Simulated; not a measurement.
# FeH+ (quintet): PBE, r2SCAN, PBE0, B3LYP, wB97M-V, B2PLYP, PBE-QIDH, RPA-PBE over vertical gaps between states, def2-SVP

Aim: run FeH+ (quintet) with these functionals over vertical gaps between states, and hold them against the top wave-function level at the same points.

The runs use an electronic-structure code, Gaussian basis; def2-SVP, all electrons in the functionals, frozen cores in the correlation of double hybrids and RPA.

Plan: PBE, r2SCAN, PBE0, B3LYP, wB97M-V, B2PLYP, PBE-QIDH, RPA-PBE, at charge 1, quintet; charge 1, triplet; charge 1, septet (not every functional at every point).

9 further runs of the same task are left out: 2 for a known fault of the program, 3 that didn't finish, 4 set aside as unsound or not needed.

## (1) The system

The geometry is a PBE0/def2-TZVP stationary point (not a proven minimum).

2 atoms, charge 1, spin multiplicity 5.

Atoms are counted from 1 here; the program's logs count them from 0.

Bond lengths: Fe1–H2 1.572 Å.

No dispersion term is added; wB97M-V holds VV10 nonlocal correlation. B3LYP takes the VWN-RPA correlation.

The geometry shown and the zero of energy belong to the point charge 1, quintet. The yardstick, UCCSD(T), and other wave-function levels (R restricted, U unrestricted, valence and pair active spaces) come from earlier runs.

## (2) PBE, charge 1, quintet

The input, in.yaml:

```yaml
crystal:
  periodic: [false, false, false]
  atoms:
    - {symbol: Fe, position_ang: [0.000000, 0.000000, 0.000000]}
    - {symbol: H, position_ang: [0.000000, 0.000000, 1.572400]}
basis:
  gaussian: {orbitals: def2-SVP}
total_charge: 1
magnetization: {spin_polarized: true, initial_magnetization: 4}
hamiltonian: {xc: {name: PBE}}
output: {orbitals: {seedname: orbitals}}
```

The run is started by

```console
$ dft run in.yaml --threads 1 --pin off --events-out ev --progress --plain --max-ram 2393MiB
```

The program printed:

```text
Functional definition: PBE
  name "PBE"
  cite "Perdew, Burke & Ernzerhof, Phys. Rev. Lett. 77, 3865 (1996) doi:10.1103/PhysRevLett.77.3865"
  parent pbe
  parameter kappa = 0.804
  parameter beta = 0.06672455060314922
  exchange = pbe_x(kappa = kappa, mu = beta*pi^2/3)
  correlation = pbe_c(beta = beta)
438 factors; their error is unknown
mean field evaluation 1: about -34363.2284 eV, gradient 6.5e1 eV
mean field evaluation 2: about -34135.0416 eV, gradient 1.3e2 eV
mean field evaluation 4: about -34378.7529 eV, gradient 2.7e1 eV
mean field evaluation 8: about -34382.7029 eV, gradient 1.2e0 eV
mean field evaluation 16: about -34382.7032 eV, gradient 1.9e-3 eV
mean field evaluation 32: about -34382.3569 eV, gradient 8.0e0 eV
mean field evaluation 64: about -34382.5554 eV, gradient 2.3e-5 eV
mean field evaluation 96: about -34382.4869 eV, gradient 2.0e0 eV
mean field -34382.70320216 eV, -1263.5410372460 hartree, gradient 4.3e-6 eV, S^2 6.010277; 10 other end points of the search recorded, 0 dependent functions left out
reference -34382.70324517 eV, -1263.5410388267 hartree; 15, 11 occupied and 21, 25 virtual orbitals, 438 factors
Total energy: -34382.70324517 eV, -1263.5410388267 hartree
```

Wall time 17 s (1 thread of AMD EPYC, shared host).

From the report: ⟨S²⟩ of the determinant 6.010 (pure quintet: 6.00).

## (3) PBE, charge 1, triplet

Edit in.yaml of step 2 so:

```diff
@@ -8,3 +8,3 @@
 total_charge: 1
-magnetization: {spin_polarized: true, initial_magnetization: 4}
+magnetization: {spin_polarized: true, initial_magnetization: 2}
 hamiltonian: {xc: {name: PBE}}
```

Launched as before.

The program printed, cut to the lines that bear on the results:

```text
Functional definition: PBE
  name "PBE"
  cite "Perdew, Burke & Ernzerhof, Phys. Rev. Lett. 77, 3865 (1996) doi:10.1103/PhysRevLett.77.3865"
  parent pbe
[...]
438 factors; their error is unknown
[...]
mean field -34381.71607548 eV, -1263.5047610097 hartree, gradient 7.9e-6 eV, S^2 2.763519; 16 other end points of the search recorded, 0 dependent functions left out
reference -34381.71612212 eV, -1263.5047627235 hartree; 14, 12 occupied and 22, 24 virtual orbitals, 438 factors
Total energy: -34381.71612212 eV, -1263.5047627235 hartree
```

It took 47 s on 1 thread of AMD EPYC, shared host.

From the report: ⟨S²⟩ of the determinant 2.764 (pure triplet: 2.00). The determinant is far from a pure spin state, so its energy mixes those of several spin states (harmless only where they are near-degenerate, as at dissociation).

From charge 1, quintet: +95.2 kJ/mol.

## (4) PBE, charge 1, septet

Edit in.yaml of step 3 so:

```diff
@@ -8,3 +8,3 @@
 total_charge: 1
-magnetization: {spin_polarized: true, initial_magnetization: 2}
+magnetization: {spin_polarized: true, initial_magnetization: 6}
 hamiltonian: {xc: {name: PBE}}
```

Launched as before.

The program printed:

```text
Functional definition: PBE
  name "PBE"
  cite "Perdew, Burke & Ernzerhof, Phys. Rev. Lett. 77, 3865 (1996) doi:10.1103/PhysRevLett.77.3865"
  parent pbe
  parameter kappa = 0.804
  parameter beta = 0.06672455060314922
  exchange = pbe_x(kappa = kappa, mu = beta*pi^2/3)
  correlation = pbe_c(beta = beta)
438 factors; their error is unknown
mean field evaluation 1: about -34373.6354 eV, gradient 3.6e1 eV
mean field evaluation 2: about -34360.2323 eV, gradient 6.9e1 eV
mean field evaluation 4: about -34379.1676 eV, gradient 5.4e0 eV
mean field evaluation 8: about -34379.3114 eV, gradient 6.2e-2 eV
mean field evaluation 16: about -34377.5572 eV, gradient 1.1e1 eV
mean field evaluation 32: about -34377.9237 eV, gradient 2.1e-3 eV
mean field evaluation 64: about -34377.9312 eV, gradient 7.6e-1 eV
mean field -34379.31138348 eV, -1263.4163902087 hartree, gradient 2.5e-5 eV, S^2 12.000682; 11 other end points of the search recorded, 0 dependent functions left out
reference -34379.31145612 eV, -1263.4163928782 hartree; 16, 10 occupied and 20, 26 virtual orbitals, 438 factors
Total energy: -34379.31145612 eV, -1263.4163928782 hartree
```

It took 16 s on 1 thread of AMD EPYC, shared host.

From the report: ⟨S²⟩ of the determinant 12.001 (pure septet: 12.00).

From charge 1, quintet: +327.3 kJ/mol.

## (5) r2SCAN, charge 1, quintet

The input, in.yaml:

```yaml
crystal:
  periodic: [false, false, false]
  atoms:
    - {symbol: Fe, position_ang: [0.000000, 0.000000, 0.000000]}
    - {symbol: H, position_ang: [0.000000, 0.000000, 1.572400]}
basis:
  gaussian: {orbitals: def2-SVP}
total_charge: 1
magnetization: {spin_polarized: true, initial_magnetization: 4}
hamiltonian: {xc: {name: r2SCAN}}
```

The command is unchanged.

The program printed, cut to the lines that bear on the results:

```text
Functional definition: r2SCAN
  name "r2SCAN"
  cite "Furness, Kaplan, Ning, Perdew & Sun, J. Phys. Chem. Lett. 11, 8208 (2020) doi:10.1021/acs.jpclett.0c02405"
  cite "Furness, Kaplan, Ning, Perdew & Sun, J. Phys. Chem. Lett. 11, 9248 (2020) doi:10.1021/acs.jpclett.0c03077"
  parent r2scan
[...]
438 factors; their error is unknown
[...]
mean field -34388.96185258 eV, -1263.7710384069 hartree, gradient 2.5e-6 eV, S^2 6.016351; 9 other end points of the search recorded, 0 dependent functions left out
reference -34388.96187287 eV, -1263.7710391524 hartree; 15, 11 occupied and 21, 25 virtual orbitals, 438 factors
Total energy: -34388.96187287 eV, -1263.7710391524 hartree
```

It took 26 s on 1 thread of AMD EPYC, shared host.

From the report: ⟨S²⟩ of the determinant 6.016 (pure quintet: 6.00).

## (6) r2SCAN, charge 1, triplet

Edit in.yaml of step 5 so:

```diff
@@ -8,3 +8,3 @@
 total_charge: 1
-magnetization: {spin_polarized: true, initial_magnetization: 4}
+magnetization: {spin_polarized: true, initial_magnetization: 2}
 hamiltonian: {xc: {name: r2SCAN}}
```

Launched as before.

The program printed, cut to the lines that bear on the results:

```text
Functional definition: r2SCAN
  name "r2SCAN"
  cite "Furness, Kaplan, Ning, Perdew & Sun, J. Phys. Chem. Lett. 11, 8208 (2020) doi:10.1021/acs.jpclett.0c02405"
  cite "Furness, Kaplan, Ning, Perdew & Sun, J. Phys. Chem. Lett. 11, 9248 (2020) doi:10.1021/acs.jpclett.0c03077"
  parent r2scan
[...]
438 factors; their error is unknown
[...]
mean field -34387.85298557 eV, -1263.7302882958 hartree, gradient 1.0e-6 eV, S^2 2.905645; 28 other end points of the search recorded, 0 dependent functions left out
reference -34387.85300847 eV, -1263.7302891372 hartree; 14, 12 occupied and 22, 24 virtual orbitals, 438 factors
Total energy: -34387.85300847 eV, -1263.7302891372 hartree
```

It took 2.3 min on 1 thread of AMD EPYC, shared host.

From the report: ⟨S²⟩ of the determinant 2.906 (pure triplet: 2.00). The determinant is far from a pure spin state, so its energy mixes those of several spin states (harmless only where they are near-degenerate, as at dissociation).

From charge 1, quintet: +107.0 kJ/mol.

## (7) r2SCAN, charge 1, septet

Edit in.yaml of step 6 so:

```diff
@@ -8,3 +8,3 @@
 total_charge: 1
-magnetization: {spin_polarized: true, initial_magnetization: 2}
+magnetization: {spin_polarized: true, initial_magnetization: 6}
 hamiltonian: {xc: {name: r2SCAN}}
```

Launched as before.

The program printed:

```text
Functional definition: r2SCAN
  name "r2SCAN"
  cite "Furness, Kaplan, Ning, Perdew & Sun, J. Phys. Chem. Lett. 11, 8208 (2020) doi:10.1021/acs.jpclett.0c02405"
  cite "Furness, Kaplan, Ning, Perdew & Sun, J. Phys. Chem. Lett. 11, 9248 (2020) doi:10.1021/acs.jpclett.0c03077"
  parent r2scan
  parameter k0 = 0.174
  parameter k1 = 0.065
  parameter a1 = 4.9479
  exchange = r2scan_x(k0 = k0, k1 = k1, a1 = a1)
  correlation = r2scan_c
438 factors; their error is unknown
mean field evaluation 1: about -34380.6026 eV, gradient 3.5e1 eV
mean field evaluation 2: about -34370.5070 eV, gradient 6.2e1 eV
mean field evaluation 4: about -34385.9349 eV, gradient 3.8e0 eV
mean field evaluation 8: about -34385.9950 eV, gradient 7.0e-2 eV
mean field evaluation 16: about -34385.9951 eV, gradient 9.5e-5 eV
mean field -34385.99505949 eV, -1263.6620107718 hartree, gradient 8.7e-6 eV, S^2 12.001630; 2 other end points of the search recorded, 0 dependent functions left out
reference -34385.99509796 eV, -1263.6620121853 hartree; 16, 10 occupied and 20, 26 virtual orbitals, 438 factors
Total energy: -34385.99509796 eV, -1263.6620121853 hartree
```

Wall time 7.5 s (1 thread of AMD EPYC, shared host).

From the report: ⟨S²⟩ of the determinant 12.002 (pure septet: 12.00).

From charge 1, quintet: +286.3 kJ/mol.

## (8) PBE0, charge 1, quintet

Edit in.yaml of step 7 so:

```diff
@@ -8,3 +8,4 @@
 total_charge: 1
-magnetization: {spin_polarized: true, initial_magnetization: 6}
-hamiltonian: {xc: {name: r2SCAN}}
+magnetization: {spin_polarized: true, initial_magnetization: 4}
+hamiltonian: {xc: {name: PBE0}}
+output: {orbitals: {seedname: orbitals}}
```

Launched as before.

The program printed, cut to the lines that bear on the results:

```text
Functional definition: PBE0
  name "PBE0"
  cite "Adamo & Barone, J. Chem. Phys. 110, 6158 (1999) doi:10.1063/1.478522"
  cite "Perdew, Burke & Ernzerhof, Phys. Rev. Lett. 77, 3865 (1996) doi:10.1103/PhysRevLett.77.3865"
  parent pbe
[...]
388 factors; integrals over basis functions are off by at most 8.6e-4 eV
[...]
mean field -34383.51291940 eV, -1263.5707938059 hartree, gradient 3.3e-6 eV, S^2 6.017857; 4 other end points of the search recorded, 0 dependent functions left out
reference -34383.51295007 eV, -1263.5707949329 hartree; 15, 11 occupied and 21, 25 virtual orbitals, 388 factors
Total energy: -34383.51295007 eV, -1263.5707949329 hartree
```

Run time: 14 s. Hardware: 1 thread of AMD EPYC, shared host.

From the report: ⟨S²⟩ of the determinant 6.018 (pure quintet: 6.00).

## (9) PBE0, charge 1, triplet

Edit in.yaml of step 8 so:

```diff
@@ -8,3 +8,3 @@
 total_charge: 1
-magnetization: {spin_polarized: true, initial_magnetization: 4}
+magnetization: {spin_polarized: true, initial_magnetization: 2}
 hamiltonian: {xc: {name: PBE0}}
```

The command is unchanged.

The program printed, cut to the lines that bear on the results:

```text
Functional definition: PBE0
  name "PBE0"
  cite "Adamo & Barone, J. Chem. Phys. 110, 6158 (1999) doi:10.1063/1.478522"
  cite "Perdew, Burke & Ernzerhof, Phys. Rev. Lett. 77, 3865 (1996) doi:10.1103/PhysRevLett.77.3865"
  parent pbe
[...]
388 factors; integrals over basis functions are off by at most 8.6e-4 eV
[...]
mean field -34382.29383219 eV, -1263.5259931773 hartree, gradient 2.4e-6 eV, S^2 2.805504; 11 other end points of the search recorded, 0 dependent functions left out
reference -34382.29386634 eV, -1263.5259944323 hartree; 14, 12 occupied and 22, 24 virtual orbitals, 388 factors
Total energy: -34382.29386634 eV, -1263.5259944323 hartree
```

It took 45 s on 1 thread of AMD EPYC, shared host.

From the report: ⟨S²⟩ of the determinant 2.806 (pure triplet: 2.00). The determinant is far from a pure spin state, so its energy mixes those of several spin states (harmless only where they are near-degenerate, as at dissociation).

From charge 1, quintet: +117.6 kJ/mol.

## (10) PBE0, charge 1, septet

Edit in.yaml of step 9 so:

```diff
@@ -8,3 +8,3 @@
 total_charge: 1
-magnetization: {spin_polarized: true, initial_magnetization: 2}
+magnetization: {spin_polarized: true, initial_magnetization: 6}
 hamiltonian: {xc: {name: PBE0}}
```

The command is unchanged.

The program printed:

```text
Functional definition: PBE0
  name "PBE0"
  cite "Adamo & Barone, J. Chem. Phys. 110, 6158 (1999) doi:10.1063/1.478522"
  cite "Perdew, Burke & Ernzerhof, Phys. Rev. Lett. 77, 3865 (1996) doi:10.1103/PhysRevLett.77.3865"
  parent pbe
  parameter a = 0.25
  parameter kappa = 0.804
  parameter beta = 0.06672455060314922
  exchange = (1 - a)*pbe_x(kappa = kappa, mu = beta*pi^2/3) + a*exact_x
  correlation = pbe_c(beta = beta)
388 factors; integrals over basis functions are off by at most 8.6e-4 eV
mean field evaluation 1: about -34376.3847 eV, gradient 3.1e1 eV
mean field evaluation 2: about -34372.6355 eV, gradient 4.5e1 eV
mean field evaluation 4: about -34380.3200 eV, gradient 1.1e0 eV
mean field evaluation 8: about -34380.3688 eV, gradient 6.9e-2 eV
mean field evaluation 16: about -34380.3688 eV, gradient 1.6e-5 eV
mean field -34380.36884003 eV, -1263.4552510200 hartree, gradient 1.5e-5 eV, S^2 12.001599; 2 other end points of the search recorded, 0 dependent functions left out
reference -34380.36888898 eV, -1263.4552528189 hartree; 16, 10 occupied and 20, 26 virtual orbitals, 388 factors
Total energy: -34380.36888898 eV, -1263.4552528189 hartree
```

Run time: 3.9 s. Hardware: 1 thread of AMD EPYC, shared host.

From the report: ⟨S²⟩ of the determinant 12.002 (pure septet: 12.00).

From charge 1, quintet: +303.4 kJ/mol.

## (11) B3LYP, charge 1, quintet

The input, in.yaml:

```yaml
crystal:
  periodic: [false, false, false]
  atoms:
    - {symbol: Fe, position_ang: [0.000000, 0.000000, 0.000000]}
    - {symbol: H, position_ang: [0.000000, 0.000000, 1.572400]}
basis:
  gaussian: {orbitals: def2-SVP}
total_charge: 1
magnetization: {spin_polarized: true, initial_magnetization: 4}
hamiltonian: {xc: {name: B3LYP}}
```

Same command.

The program printed, cut to the lines that bear on the results:

```text
Functional definition: B3LYP
  name "B3LYP"
  cite "Stephens, Devlin, Chabalowski & Frisch, J. Phys. Chem. 98, 11623 (1994) doi:10.1021/j100096a001"
  cite "Becke, Phys. Rev. A 38, 3098 (1988) doi:10.1103/PhysRevA.38.3098"
  cite "Lee, Yang & Parr, Phys. Rev. B 37, 785 (1988) doi:10.1103/PhysRevB.37.785"
  cite "Vosko, Wilk & Nusair, Can. J. Phys. 58, 1200 (1980) doi:10.1139/p80-159"
[...]
388 factors; integrals over basis functions are off by at most 8.6e-4 eV
[...]
mean field -34390.44296907 eV, -1263.8254684339 hartree, gradient 5.2e-6 eV, S^2 6.011606; 4 other end points of the search recorded, 0 dependent functions left out
reference -34390.44318681 eV, -1263.8254764357 hartree; 15, 11 occupied and 21, 25 virtual orbitals, 388 factors
Total energy: -34390.44318681 eV, -1263.8254764357 hartree
```

Run time: 15 s. Hardware: 1 thread of AMD EPYC, shared host.

From the report: ⟨S²⟩ of the determinant 6.012 (pure quintet: 6.00).

## (12) B3LYP, charge 1, triplet

Edit in.yaml of step 11 so:

```diff
@@ -8,3 +8,3 @@
 total_charge: 1
-magnetization: {spin_polarized: true, initial_magnetization: 4}
+magnetization: {spin_polarized: true, initial_magnetization: 2}
 hamiltonian: {xc: {name: B3LYP}}
```

Same command.

The program printed, cut to the lines that bear on the results:

```text
Functional definition: B3LYP
  name "B3LYP"
  cite "Stephens, Devlin, Chabalowski & Frisch, J. Phys. Chem. 98, 11623 (1994) doi:10.1021/j100096a001"
  cite "Becke, Phys. Rev. A 38, 3098 (1988) doi:10.1103/PhysRevA.38.3098"
  cite "Lee, Yang & Parr, Phys. Rev. B 37, 785 (1988) doi:10.1103/PhysRevB.37.785"
  cite "Vosko, Wilk & Nusair, Can. J. Phys. 58, 1200 (1980) doi:10.1139/p80-159"
[...]
388 factors; integrals over basis functions are off by at most 8.6e-4 eV
[...]
mean field -34389.37640604 eV, -1263.7862729653 hartree, gradient 4.0e-6 eV, S^2 2.787372; 10 other end points of the search recorded, 0 dependent functions left out
reference -34389.37661138 eV, -1263.7862805114 hartree; 14, 12 occupied and 22, 24 virtual orbitals, 388 factors
Total energy: -34389.37661138 eV, -1263.7862805114 hartree
```

Wall time 42 s (1 thread of AMD EPYC, shared host).

From the report: ⟨S²⟩ of the determinant 2.787 (pure triplet: 2.00). The determinant is far from a pure spin state, so its energy mixes those of several spin states (harmless only where they are near-degenerate, as at dissociation).

From charge 1, quintet: +102.9 kJ/mol.

## (13) B3LYP, charge 1, septet

Edit in.yaml of step 12 so:

```diff
@@ -8,3 +8,3 @@
 total_charge: 1
-magnetization: {spin_polarized: true, initial_magnetization: 2}
+magnetization: {spin_polarized: true, initial_magnetization: 6}
 hamiltonian: {xc: {name: B3LYP}}
```

The command is unchanged.

The program printed, cut to the lines that bear on the results:

```text
Functional definition: B3LYP
  name "B3LYP"
  cite "Stephens, Devlin, Chabalowski & Frisch, J. Phys. Chem. 98, 11623 (1994) doi:10.1021/j100096a001"
  cite "Becke, Phys. Rev. A 38, 3098 (1988) doi:10.1103/PhysRevA.38.3098"
  cite "Lee, Yang & Parr, Phys. Rev. B 37, 785 (1988) doi:10.1103/PhysRevB.37.785"
  cite "Vosko, Wilk & Nusair, Can. J. Phys. 58, 1200 (1980) doi:10.1139/p80-159"
[...]
388 factors; integrals over basis functions are off by at most 8.6e-4 eV
[...]
mean field -34387.05639049 eV, -1263.7010139666 hartree, gradient 5.0e-5 eV, S^2 12.001707; 2 other end points of the search recorded, 0 dependent functions left out
reference -34387.05663240 eV, -1263.7010228566 hartree; 16, 10 occupied and 20, 26 virtual orbitals, 388 factors
Total energy: -34387.05663240 eV, -1263.7010228566 hartree
```

Run time: 4.2 s. Hardware: 1 thread of AMD EPYC, shared host.

From the report: ⟨S²⟩ of the determinant 12.002 (pure septet: 12.00).

From charge 1, quintet: +326.8 kJ/mol.

## (14) wB97M-V, charge 1, quintet

Edit in.yaml of step 13 so:

```diff
@@ -8,3 +8,4 @@
 total_charge: 1
-magnetization: {spin_polarized: true, initial_magnetization: 6}
-hamiltonian: {xc: {name: B3LYP}}
+magnetization: {spin_polarized: true, initial_magnetization: 4}
+hamiltonian: {xc: {name: wB97M-V}}
+output: {orbitals: {seedname: orbitals}}
```

Launched as before.

The program printed, cut to the lines that bear on the results:

```text
Functional definition: wB97M-V
  name "wB97M-V"
  cite "Mardirossian & Head-Gordon, J. Chem. Phys. 144, 214110 (2016) doi:10.1063/1.4952647"
  cite "Becke, J. Chem. Phys. 107, 8554 (1997) doi:10.1063/1.475007"
  cite "Vydrov & Van Voorhis, J. Chem. Phys. 133, 244103 (2010) doi:10.1063/1.3521275"
  # Of w^i u^j: cxij and so on, Table III.
[...]
  gx(w, u) = 1 - cx + cx01*u + cx10*w
  gss(w, u) = css00 + css04*u^4 + css10*w + css20*w^2 + css43*w^4*u^3
  gos(w, u) = cos00 + cos10*w + (cos20 + cos21*u)*w^2 + (cos60 + cos61*u)*w^6
[...]
      + integral(e_c_pw_mod_opposite_spin*gos(b97_w_opposite, b97_u_opposite)) + vv10(b, c)
388 factors; integrals over basis functions are off by at most 8.6e-4 eV
66 factors; integrals over basis functions are off by at most 6.4e-4 eV
[...]
mean field -34387.44463071 eV, -1263.7152815316 hartree, gradient 6.0e-6 eV, S^2 6.004543; 4 other end points of the search recorded, 0 dependent functions left out
reference -34387.44465851 eV, -1263.7152825532 hartree; 15, 11 occupied and 21, 25 virtual orbitals, 388 factors
Total energy: -34387.44465851 eV, -1263.7152825532 hartree
```

Run time: 30 s. Hardware: 1 thread of AMD EPYC, shared host.

From the report: ⟨S²⟩ of the determinant 6.005 (pure quintet: 6.00).

## (15) wB97M-V, charge 1, triplet

Edit in.yaml of step 14 so:

```diff
@@ -8,3 +8,3 @@
 total_charge: 1
-magnetization: {spin_polarized: true, initial_magnetization: 4}
+magnetization: {spin_polarized: true, initial_magnetization: 2}
 hamiltonian: {xc: {name: wB97M-V}}
```

Same command.

The program printed, cut to the lines that bear on the results:

```text
Functional definition: wB97M-V
  name "wB97M-V"
  cite "Mardirossian & Head-Gordon, J. Chem. Phys. 144, 214110 (2016) doi:10.1063/1.4952647"
  cite "Becke, J. Chem. Phys. 107, 8554 (1997) doi:10.1063/1.475007"
  cite "Vydrov & Van Voorhis, J. Chem. Phys. 133, 244103 (2010) doi:10.1063/1.3521275"
  # Of w^i u^j: cxij and so on, Table III.
[...]
  gx(w, u) = 1 - cx + cx01*u + cx10*w
  gss(w, u) = css00 + css04*u^4 + css10*w + css20*w^2 + css43*w^4*u^3
  gos(w, u) = cos00 + cos10*w + (cos20 + cos21*u)*w^2 + (cos60 + cos61*u)*w^6
[...]
      + integral(e_c_pw_mod_opposite_spin*gos(b97_w_opposite, b97_u_opposite)) + vv10(b, c)
388 factors; integrals over basis functions are off by at most 8.6e-4 eV
66 factors; integrals over basis functions are off by at most 6.4e-4 eV
[...]
mean field -34386.34751325 eV, -1263.6749632086 hartree, gradient 4.1e-6 eV, S^2 2.724923; 8 other end points of the search recorded, 0 dependent functions left out
reference -34386.34754768 eV, -1263.6749644739 hartree; 14, 12 occupied and 22, 24 virtual orbitals, 388 factors
Total energy: -34386.34754768 eV, -1263.6749644739 hartree
```

Wall time 90 s (1 thread of AMD EPYC, shared host).

From the report: ⟨S²⟩ of the determinant 2.725 (pure triplet: 2.00). The determinant is far from a pure spin state, so its energy mixes those of several spin states (harmless only where they are near-degenerate, as at dissociation).

From charge 1, quintet: +105.9 kJ/mol.

(Continued in part 2 of 2.)
